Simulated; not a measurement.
**BGeH4 (doublet): wB97M-V, B2PLYP over a scan of the distance Ge1–B2, cc-pVDZ**

How well do these functionals follow the top wave-function level for BGeH4 (doublet) over a scan of the distance Ge1–B2?

Method: cc-pVDZ, all electrons in the functionals, frozen cores in the correlation of double hybrids and RPA; program: unnamed code, Gaussian basis.

Plan: wB97M-V, B2PLYP, at 1.616 Å; 1.777 Å; 1.974 Å; 2.130 Å; 2.450 Å; 2.779 Å; 3.146 Å; 3.691 Å; 4.282 Å; 5.232 Å; 6.777 Å.

19 further runs of the same task are left out: 1 for a mislabelled method, 15 that didn't finish, 3 set aside as unsound or not needed.

## (1) The system

The geometry derives from a PBE0/def2-TZVP stationary point (not a proven minimum). One bond is set to the value named and the two fragments are kept rigid. No spin-orbit coupling is included. The filled d shell of Ge may be among the frozen orbitals whatever the setting's name suggests; the logs give the count.

6 atoms, charge 0, spin multiplicity 2.

Atoms are counted from 1 here; the program's logs count them from 0.

Bond lengths: Ge1–B2 1.974 Å, Ge1–H3 1.536 Å, Ge1–H4 1.536 Å, B2–H5 1.193 Å, B2–H6 1.193 Å. Angles: B2–Ge1–H3 125.2°, B2–Ge1–H4 125.2°, H3–Ge1–H4 109.7°, Ge1–B2–H5 119.1°, Ge1–B2–H6 119.1°, H5–B2–H6 121.9°.

No dispersion term is added; wB97M-V holds VV10 nonlocal correlation.

The geometry shown and the zero of energy belong to the point 1.974 Å. The yardstick, UCCSDT(Q), and other wave-function levels (R restricted, U unrestricted, valence and pair active spaces) come from earlier runs.

## (2) wB97M-V, 1.616 Å

in.yaml

```yaml
crystal:
  periodic: [false, false, false]
  atoms:
    - {symbol: Ge, position_ang: [0.000000, 0.000000, 0.229907]}
    - {symbol: B, position_ang: [0.000000, 0.000000, -1.386093]}
    - {symbol: H, position_ang: [0.000000, 1.255258, 1.114554]}
    - {symbol: H, position_ang: [0.000000, -1.255258, 1.114554]}
    - {symbol: H, position_ang: [0.000000, 1.042369, -1.965502]}
    - {symbol: H, position_ang: [0.000000, -1.042369, -1.965502]}
basis:
  gaussian: {orbitals: cc-pVDZ}
magnetization: {spin_polarized: true, initial_magnetization: 1}
hamiltonian: {xc: {name: wB97M-V}}
output: {forces: true, orbitals: {seedname: orbitals}}
```

On the command line:

```
dft run in.yaml --threads 1 --pin off --events-out ev --progress --plain --max-ram 2393MiB
```

What it wrote:

```text
Functional definition: wB97M-V
  name "wB97M-V"
  cite "Mardirossian & Head-Gordon, J. Chem. Phys. 144, 214110 (2016) doi:10.1063/1.4952647"
  cite "Becke, J. Chem. Phys. 107, 8554 (1997) doi:10.1063/1.475007"
  cite "Vydrov & Van Voorhis, J. Chem. Phys. 133, 244103 (2010) doi:10.1063/1.3521275"
  # Of w^i u^j: cxij and so on, Table III.
  parameter omega = 0.3/bohr
  parameter cx = 0.15
  parameter cx01 = 1.007
  parameter cx10 = 0.259
  parameter css00 = 0.443
  parameter css04 = -1.437
  parameter css10 = -4.535
  parameter css20 = -3.390
  parameter css43 = 4.278
  parameter cos00 = 1.000
  parameter cos10 = 1.358
  parameter cos20 = 2.924
  parameter cos21 = -8.812
  parameter cos60 = -1.390
  parameter cos61 = 9.142
  parameter b = 6.0
  parameter c = 0.01
  gx(w, u) = 1 - cx + cx01*u + cx10*w
  gss(w, u) = css00 + css04*u^4 + css10*w + css20*w^2 + css43*w^4*u^3
  gos(w, u) = cos00 + cos10*w + (cos20 + cos21*u)*w^2 + (cos60 + cos61*u)*w^6
  exchange = spin_sum(e_x_unif_sr(omega)*gx(b97_w, b97_u_x)) + cx*exact_x_sr(omega) + exact_x_lr(omega)
  correlation = spin_sum(e_c_pw_mod_same_spin*gss(b97_w, b97_u_same))
      + integral(e_c_pw_mod_opposite_spin*gos(b97_w_opposite, b97_u_opposite)) + vv10(b, c)
630 factors; integrals over basis functions are off by at most 1.0e-3 eV
208 factors; integrals over basis functions are off by at most 6.0e-6 eV
mean field evaluation 1: about -57249.8805 eV, gradient 1.3e1 eV
mean field evaluation 2: about -57250.6813 eV, gradient 6.6e0 eV
mean field evaluation 4: about -57250.9519 eV, gradient 6.4e-1 eV
mean field evaluation 8: about -57250.9934 eV, gradient 3.7e-2 eV
mean field evaluation 16: about -57250.9934 eV, gradient 6.4e-5 eV
mean field -57250.99340736 eV, -2103.9352016033 hartree, gradient 6.4e-5 eV, S^2 0.751614; 0 other end points of the search recorded, 0 dependent functions left out
the calculation of the forces begins
reference -57250.99344386 eV, -2103.9352029446 hartree; 21, 20 occupied and 40, 41 virtual orbitals, 630 factors
Total energy: -57250.99344386 eV, -2103.9352029446 hartree
Atom 0 at     0.000000     0.000000     0.229907 Å, force     0.000000     0.000000    12.809619 eV/Å
Atom 1 at     0.000000     0.000000    -1.386093 Å, force     0.000000    -0.000000   -12.454295 eV/Å
Atom 2 at     0.000000     1.255258     1.114554 Å, force    -0.000000    -0.049080     0.184491 eV/Å
Atom 3 at     0.000000    -1.255258     1.114554 Å, force     0.000000     0.049080     0.184491 eV/Å
Atom 4 at     0.000000     1.042369    -1.965502 Å, force    -0.000000     0.012170    -0.362153 eV/Å
Atom 5 at     0.000000    -1.042369    -1.965502 Å, force     0.000000    -0.012170    -0.362153 eV/Å
Dipole moment:    -0.000000    -0.000000     0.218018 e Å
```

It took 13 s on 1 thread of Arm Neoverse V1, shared host.

From the report: ⟨S²⟩ of the determinant 0.752 (pure doublet: 0.75).

## (3) wB97M-V, 1.777 Å

in.yaml

```yaml
crystal:
  periodic: [false, false, false]
  atoms:
    - {symbol: Ge, position_ang: [0.000000, 0.000000, 0.253513]}
    - {symbol: B, position_ang: [0.000000, 0.000000, -1.523487]}
    - {symbol: H, position_ang: [0.000000, 1.255258, 1.138160]}
    - {symbol: H, position_ang: [0.000000, -1.255258, 1.138160]}
    - {symbol: H, position_ang: [0.000000, 1.042369, -2.102896]}
    - {symbol: H, position_ang: [0.000000, -1.042369, -2.102896]}
basis:
  gaussian: {orbitals: cc-pVDZ}
magnetization: {spin_polarized: true, initial_magnetization: 1}
hamiltonian: {xc: {name: wB97M-V}}
output: {forces: true, orbitals: {seedname: orbitals}}
```

Launched as before.

What it wrote:

```text
Functional definition: wB97M-V
  name "wB97M-V"
  cite "Mardirossian & Head-Gordon, J. Chem. Phys. 144, 214110 (2016) doi:10.1063/1.4952647"
  cite "Becke, J. Chem. Phys. 107, 8554 (1997) doi:10.1063/1.475007"
  cite "Vydrov & Van Voorhis, J. Chem. Phys. 133, 244103 (2010) doi:10.1063/1.3521275"
  # Of w^i u^j: cxij and so on, Table III.
  parameter omega = 0.3/bohr
  parameter cx = 0.15
  parameter cx01 = 1.007
  parameter cx10 = 0.259
  parameter css00 = 0.443
  parameter css04 = -1.437
  parameter css10 = -4.535
  parameter css20 = -3.390
  parameter css43 = 4.278
  parameter cos00 = 1.000
  parameter cos10 = 1.358
  parameter cos20 = 2.924
  parameter cos21 = -8.812
  parameter cos60 = -1.390
  parameter cos61 = 9.142
  parameter b = 6.0
  parameter c = 0.01
  gx(w, u) = 1 - cx + cx01*u + cx10*w
  gss(w, u) = css00 + css04*u^4 + css10*w + css20*w^2 + css43*w^4*u^3
  gos(w, u) = cos00 + cos10*w + (cos20 + cos21*u)*w^2 + (cos60 + cos61*u)*w^6
  exchange = spin_sum(e_x_unif_sr(omega)*gx(b97_w, b97_u_x)) + cx*exact_x_sr(omega) + exact_x_lr(omega)
  correlation = spin_sum(e_c_pw_mod_same_spin*gss(b97_w, b97_u_same))
      + integral(e_c_pw_mod_opposite_spin*gos(b97_w_opposite, b97_u_opposite)) + vv10(b, c)
630 factors; integrals over basis functions are off by at most 1.1e-3 eV
208 factors; integrals over basis functions are off by at most 6.6e-6 eV
mean field evaluation 1: about -57251.3919 eV, gradient 1.1e1 eV
mean field evaluation 2: about -57252.1011 eV, gradient 6.2e0 eV
mean field evaluation 4: about -57252.3503 eV, gradient 6.9e-1 eV
mean field evaluation 8: about -57252.3952 eV, gradient 3.2e-2 eV
mean field evaluation 16: about -57252.3953 eV, gradient 6.6e-5 eV
mean field -57252.39525416 eV, -2103.9867185231 hartree, gradient 6.6e-5 eV, S^2 0.751690; 0 other end points of the search recorded, 0 dependent functions left out
the calculation of the forces begins
reference -57252.39529098 eV, -2103.9867198763 hartree; 21, 20 occupied and 40, 41 virtual orbitals, 630 factors
Total energy: -57252.39529098 eV, -2103.9867198763 hartree
Atom 0 at     0.000000     0.000000     0.253513 Å, force    -0.000000     0.000000     4.929919 eV/Å
Atom 1 at     0.000000     0.000000    -1.523487 Å, force     0.000000    -0.000000    -4.575688 eV/Å
Atom 2 at     0.000000     1.255258     1.138160 Å, force     0.000000    -0.041316     0.059478 eV/Å
Atom 3 at     0.000000    -1.255258     1.138160 Å, force     0.000000     0.041316     0.059478 eV/Å
Atom 4 at     0.000000     1.042369    -2.102896 Å, force    -0.000000     0.092426    -0.236593 eV/Å
Atom 5 at     0.000000    -1.042369    -2.102896 Å, force    -0.000000    -0.092426    -0.236593 eV/Å
Dipole moment:    -0.000000    -0.000000     0.213122 e Å
```

It took 12 s on 1 thread of Arm Neoverse V1, shared host.

From the report: ⟨S²⟩ of the determinant 0.752 (pure doublet: 0.75).

## (4) wB97M-V, 1.974 Å

in.yaml

```yaml
crystal:
  periodic: [false, false, false]
  atoms:
    - {symbol: Ge, position_ang: [0.000000, 0.000000, 0.282333]}
    - {symbol: B, position_ang: [0.000000, 0.000000, -1.691224]}
    - {symbol: H, position_ang: [0.000000, 1.255258, 1.166980]}
    - {symbol: H, position_ang: [0.000000, -1.255258, 1.166980]}
    - {symbol: H, position_ang: [0.000000, 1.042369, -2.270633]}
    - {symbol: H, position_ang: [0.000000, -1.042369, -2.270633]}
basis:
  gaussian: {orbitals: cc-pVDZ}
magnetization: {spin_polarized: true, initial_magnetization: 1}
hamiltonian: {xc: {name: wB97M-V}}
output: {orbitals: {seedname: orbitals}}
```

Launched as before.

What it wrote, cut to the lines that bear on the results:

```text
Functional definition: wB97M-V
  name "wB97M-V"
  cite "Mardirossian & Head-Gordon, J. Chem. Phys. 144, 214110 (2016) doi:10.1063/1.4952647"
  cite "Becke, J. Chem. Phys. 107, 8554 (1997) doi:10.1063/1.475007"
  cite "Vydrov & Van Voorhis, J. Chem. Phys. 133, 244103 (2010) doi:10.1063/1.3521275"
  # Of w^i u^j: cxij and so on, Table III.
[...]
  gx(w, u) = 1 - cx + cx01*u + cx10*w
[...]
630 factors; integrals over basis functions are off by at most 1.1e-3 eV
208 factors; integrals over basis functions are off by at most 7.2e-6 eV
[...]
mean field -57252.82832893 eV, -2104.0026337275 hartree, gradient 3.4e-5 eV, S^2 0.751859; 0 other end points of the search recorded, 0 dependent functions left out
reference -57252.82836620 eV, -2104.0026350970 hartree; 21, 20 occupied and 40, 41 virtual orbitals, 630 factors
Total energy: -57252.82836620 eV, -2104.0026350970 hartree
```

It took 11 s on 1 thread of Arm Neoverse V1, shared host.

From the report: ⟨S²⟩ of the determinant 0.752 (pure doublet: 0.75).

## (5) wB97M-V, 2.130 Å

in.yaml

```yaml
crystal:
  periodic: [false, false, false]
  atoms:
    - {symbol: Ge, position_ang: [0.000000, 0.000000, 0.305271]}
    - {symbol: B, position_ang: [0.000000, 0.000000, -1.824729]}
    - {symbol: H, position_ang: [0.000000, 1.255258, 1.189918]}
    - {symbol: H, position_ang: [0.000000, -1.255258, 1.189918]}
    - {symbol: H, position_ang: [0.000000, 1.042369, -2.404138]}
    - {symbol: H, position_ang: [0.000000, -1.042369, -2.404138]}
basis:
  gaussian: {orbitals: cc-pVDZ}
magnetization: {spin_polarized: true, initial_magnetization: 1}
hamiltonian: {xc: {name: wB97M-V}}
output: {forces: true, orbitals: {seedname: orbitals}}
```

Launched as before.

What it wrote:

```text
Functional definition: wB97M-V
  name "wB97M-V"
  cite "Mardirossian & Head-Gordon, J. Chem. Phys. 144, 214110 (2016) doi:10.1063/1.4952647"
  cite "Becke, J. Chem. Phys. 107, 8554 (1997) doi:10.1063/1.475007"
  cite "Vydrov & Van Voorhis, J. Chem. Phys. 133, 244103 (2010) doi:10.1063/1.3521275"
  # Of w^i u^j: cxij and so on, Table III.
  parameter omega = 0.3/bohr
  parameter cx = 0.15
  parameter cx01 = 1.007
  parameter cx10 = 0.259
  parameter css00 = 0.443
  parameter css04 = -1.437
  parameter css10 = -4.535
  parameter css20 = -3.390
  parameter css43 = 4.278
  parameter cos00 = 1.000
  parameter cos10 = 1.358
  parameter cos20 = 2.924
  parameter cos21 = -8.812
  parameter cos60 = -1.390
  parameter cos61 = 9.142
  parameter b = 6.0
  parameter c = 0.01
  gx(w, u) = 1 - cx + cx01*u + cx10*w
  gss(w, u) = css00 + css04*u^4 + css10*w + css20*w^2 + css43*w^4*u^3
  gos(w, u) = cos00 + cos10*w + (cos20 + cos21*u)*w^2 + (cos60 + cos61*u)*w^6
  exchange = spin_sum(e_x_unif_sr(omega)*gx(b97_w, b97_u_x)) + cx*exact_x_sr(omega) + exact_x_lr(omega)
  correlation = spin_sum(e_c_pw_mod_same_spin*gss(b97_w, b97_u_same))
      + integral(e_c_pw_mod_opposite_spin*gos(b97_w_opposite, b97_u_opposite)) + vv10(b, c)
630 factors; integrals over basis functions are off by at most 1.1e-3 eV
208 factors; integrals over basis functions are off by at most 7.6e-6 eV
mean field evaluation 1: about -57251.8184 eV, gradient 9.5e0 eV
mean field evaluation 2: about -57252.3719 eV, gradient 5.7e0 eV
mean field evaluation 4: about -57252.6185 eV, gradient 3.6e-1 eV
mean field evaluation 8: about -57252.6598 eV, gradient 7.7e-2 eV
mean field evaluation 16: about -57252.6600 eV, gradient 6.7e-5 eV
mean field -57252.66004804 eV, -2103.9964495187 hartree, gradient 6.7e-5 eV, S^2 0.752068; 0 other end points of the search recorded, 0 dependent functions left out
the calculation of the forces begins
reference -57252.66008569 eV, -2103.9964509023 hartree; 21, 20 occupied and 40, 41 virtual orbitals, 630 factors
Total energy: -57252.66008569 eV, -2103.9964509023 hartree
Atom 0 at     0.000000     0.000000     0.305271 Å, force     0.000000     0.000000    -1.771166 eV/Å
Atom 1 at     0.000000     0.000000    -1.824729 Å, force     0.000000    -0.000000     1.887081 eV/Å
Atom 2 at     0.000000     1.255258     1.189918 Å, force     0.000000     0.004802    -0.082446 eV/Å
Atom 3 at     0.000000    -1.255258     1.189918 Å, force     0.000000    -0.004802    -0.082446 eV/Å
Atom 4 at     0.000000     1.042369    -2.404138 Å, force    -0.000000     0.186758     0.024488 eV/Å
Atom 5 at     0.000000    -1.042369    -2.404138 Å, force    -0.000000    -0.186758     0.024488 eV/Å
Dipole moment:    -0.000000     0.000000     0.101682 e Å
```

Run time: 15 s. Hardware: 1 thread of Arm Neoverse V1, shared host.

From the report: ⟨S²⟩ of the determinant 0.752 (pure doublet: 0.75).

From 1.974 Å: +16.2 kJ/mol.

## (6) wB97M-V, 2.450 Å

in.yaml

```yaml
crystal:
  periodic: [false, false, false]
  atoms:
    - {symbol: Ge, position_ang: [0.000000, 0.000000, 0.352190]}
    - {symbol: B, position_ang: [0.000000, 0.000000, -2.097810]}
    - {symbol: H, position_ang: [0.000000, 1.255258, 1.236837]}
    - {symbol: H, position_ang: [0.000000, -1.255258, 1.236837]}
    - {symbol: H, position_ang: [0.000000, 1.042369, -2.677219]}
    - {symbol: H, position_ang: [0.000000, -1.042369, -2.677219]}
basis:
  gaussian: {orbitals: cc-pVDZ}
magnetization: {spin_polarized: true, initial_magnetization: 1}
hamiltonian: {xc: {name: wB97M-V}}
output: {orbitals: {seedname: orbitals}}
```

Launched as before.

What it wrote, cut to the lines that bear on the results:

```text
Functional definition: wB97M-V
  name "wB97M-V"
  cite "Mardirossian & Head-Gordon, J. Chem. Phys. 144, 214110 (2016) doi:10.1063/1.4952647"
  cite "Becke, J. Chem. Phys. 107, 8554 (1997) doi:10.1063/1.475007"
  cite "Vydrov & Van Voorhis, J. Chem. Phys. 133, 244103 (2010) doi:10.1063/1.3521275"
  # Of w^i u^j: cxij and so on, Table III.
[...]
  gx(w, u) = 1 - cx + cx01*u + cx10*w
[...]
632 factors; integrals over basis functions are off by at most 1.2e-3 eV
208 factors; integrals over basis functions are off by at most 9.0e-6 eV
[...]
mean field -57251.76496611 eV, -2103.9635558643 hartree, gradient 7.6e-5 eV, S^2 0.753006; 0 other end points of the search recorded, 0 dependent functions left out
reference -57251.76500462 eV, -2103.9635572795 hartree; 21, 20 occupied and 40, 41 virtual orbitals, 632 factors
Total energy: -57251.76500462 eV, -2103.9635572795 hartree
```

It took 13 s on 1 thread of Arm Neoverse V1, shared host.

From the report: ⟨S²⟩ of the determinant 0.753 (pure doublet: 0.75).

From 1.974 Å: +102.6 kJ/mol.

## (7) wB97M-V, 2.779 Å

in.yaml

```yaml
crystal:
  periodic: [false, false, false]
  atoms:
    - {symbol: Ge, position_ang: [0.000000, 0.000000, 0.400428]}
    - {symbol: B, position_ang: [0.000000, 0.000000, -2.378572]}
    - {symbol: H, position_ang: [0.000000, 1.255258, 1.285075]}
    - {symbol: H, position_ang: [0.000000, -1.255258, 1.285075]}
    - {symbol: H, position_ang: [0.000000, 1.042369, -2.957981]}
    - {symbol: H, position_ang: [0.000000, -1.042369, -2.957981]}
basis:
  gaussian: {orbitals: cc-pVDZ}
magnetization: {spin_polarized: true, initial_magnetization: 1}
hamiltonian: {xc: {name: wB97M-V}}
output: {forces: true, orbitals: {seedname: orbitals}}
```

The command is unchanged.

What it wrote:

```text
Functional definition: wB97M-V
  name "wB97M-V"
  cite "Mardirossian & Head-Gordon, J. Chem. Phys. 144, 214110 (2016) doi:10.1063/1.4952647"
  cite "Becke, J. Chem. Phys. 107, 8554 (1997) doi:10.1063/1.475007"
  cite "Vydrov & Van Voorhis, J. Chem. Phys. 133, 244103 (2010) doi:10.1063/1.3521275"
  # Of w^i u^j: cxij and so on, Table III.
  parameter omega = 0.3/bohr
  parameter cx = 0.15
  parameter cx01 = 1.007
  parameter cx10 = 0.259
  parameter css00 = 0.443
  parameter css04 = -1.437
  parameter css10 = -4.535
  parameter css20 = -3.390
  parameter css43 = 4.278
  parameter cos00 = 1.000
  parameter cos10 = 1.358
  parameter cos20 = 2.924
  parameter cos21 = -8.812
  parameter cos60 = -1.390
  parameter cos61 = 9.142
  parameter b = 6.0
  parameter c = 0.01
  gx(w, u) = 1 - cx + cx01*u + cx10*w
  gss(w, u) = css00 + css04*u^4 + css10*w + css20*w^2 + css43*w^4*u^3
  gos(w, u) = cos00 + cos10*w + (cos20 + cos21*u)*w^2 + (cos60 + cos61*u)*w^6
  exchange = spin_sum(e_x_unif_sr(omega)*gx(b97_w, b97_u_x)) + cx*exact_x_sr(omega) + exact_x_lr(omega)
  correlation = spin_sum(e_c_pw_mod_same_spin*gss(b97_w, b97_u_same))
      + integral(e_c_pw_mod_opposite_spin*gos(b97_w_opposite, b97_u_opposite)) + vv10(b, c)
632 factors; integrals over basis functions are off by at most 1.2e-3 eV
208 factors; integrals over basis functions are off by at most 1.2e-5 eV
mean field evaluation 1: about -57250.1665 eV, gradient 6.2e0 eV
mean field evaluation 2: about -57250.4789 eV, gradient 3.4e0 eV
mean field evaluation 4: about -57250.6086 eV, gradient 5.2e-1 eV
mean field evaluation 8: about -57250.6747 eV, gradient 2.4e-1 eV
mean field evaluation 16: about -57250.6826 eV, gradient 1.6e-3 eV
mean field -57250.68263775 eV, -2103.9237810310 hartree, gradient 4.7e-5 eV, S^2 0.758052; 0 other end points of the search recorded, 0 dependent functions left out
the calculation of the forces begins
reference -57250.68267715 eV, -2103.9237824788 hartree; 21, 20 occupied and 40, 41 virtual orbitals, 632 factors
Total energy: -57250.68267715 eV, -2103.9237824788 hartree
Atom 0 at     0.000000     0.000000     0.400428 Å, force     0.000000    -0.000000    -2.835924 eV/Å
Atom 1 at     0.000000     0.000000    -2.378572 Å, force    -0.000000     0.000000     2.482342 eV/Å
Atom 2 at     0.000000     1.255258     1.285075 Å, force     0.000000     0.120836    -0.175724 eV/Å
Atom 3 at     0.000000    -1.255258     1.285075 Å, force    -0.000000    -0.120836    -0.175724 eV/Å
Atom 4 at     0.000000     1.042369    -2.957981 Å, force    -0.000000     0.287823     0.352515 eV/Å
Atom 5 at     0.000000    -1.042369    -2.957981 Å, force    -0.000000    -0.287823     0.352515 eV/Å
Dipole moment:    -0.000000    -0.000000    -0.275655 e Å
```

Wall time 18 s (1 thread of Arm Neoverse V1, shared host).

From the report: ⟨S²⟩ of the determinant 0.758 (pure doublet: 0.75).

From 1.974 Å: +207.0 kJ/mol.

## (8) wB97M-V, 3.146 Å

in.yaml

```yaml
crystal:
  periodic: [false, false, false]
  atoms:
    - {symbol: Ge, position_ang: [0.000000, 0.000000, 0.454239]}
    - {symbol: B, position_ang: [0.000000, 0.000000, -2.691761]}
    - {symbol: H, position_ang: [0.000000, 1.255258, 1.338886]}
    - {symbol: H, position_ang: [0.000000, -1.255258, 1.338886]}
    - {symbol: H, position_ang: [0.000000, 1.042369, -3.271170]}
    - {symbol: H, position_ang: [0.000000, -1.042369, -3.271170]}
basis:
  gaussian: {orbitals: cc-pVDZ}
magnetization: {spin_polarized: true, initial_magnetization: 1}
hamiltonian: {xc: {name: wB97M-V}}
output: {orbitals: {seedname: orbitals}}
```

The command is unchanged.

What it wrote, cut to the lines that bear on the results:

```text
Functional definition: wB97M-V
  name "wB97M-V"
  cite "Mardirossian & Head-Gordon, J. Chem. Phys. 144, 214110 (2016) doi:10.1063/1.4952647"
  cite "Becke, J. Chem. Phys. 107, 8554 (1997) doi:10.1063/1.475007"
  cite "Vydrov & Van Voorhis, J. Chem. Phys. 133, 244103 (2010) doi:10.1063/1.3521275"
  # Of w^i u^j: cxij and so on, Table III.
[...]
  gx(w, u) = 1 - cx + cx01*u + cx10*w
[...]
632 factors; integrals over basis functions are off by at most 1.2e-3 eV
208 factors; integrals over basis functions are off by at most 1.3e-5 eV
[...]
mean field -57249.63328635 eV, -2103.8852180781 hartree, gradient 2.8e-5 eV, S^2 0.904508; 3 other end points of the search recorded, 0 dependent functions left out
reference -57249.63332643 eV, -2103.8852195510 hartree; 21, 20 occupied and 40, 41 virtual orbitals, 632 factors
Total energy: -57249.63332643 eV, -2103.8852195510 hartree
```

Wall time 21 s (1 thread of Arm Neoverse V1, shared host).

From the report: ⟨S²⟩ of the determinant 0.905 (pure doublet: 0.75).

From 1.974 Å: +308.3 kJ/mol.

[end of part 1 of 3]
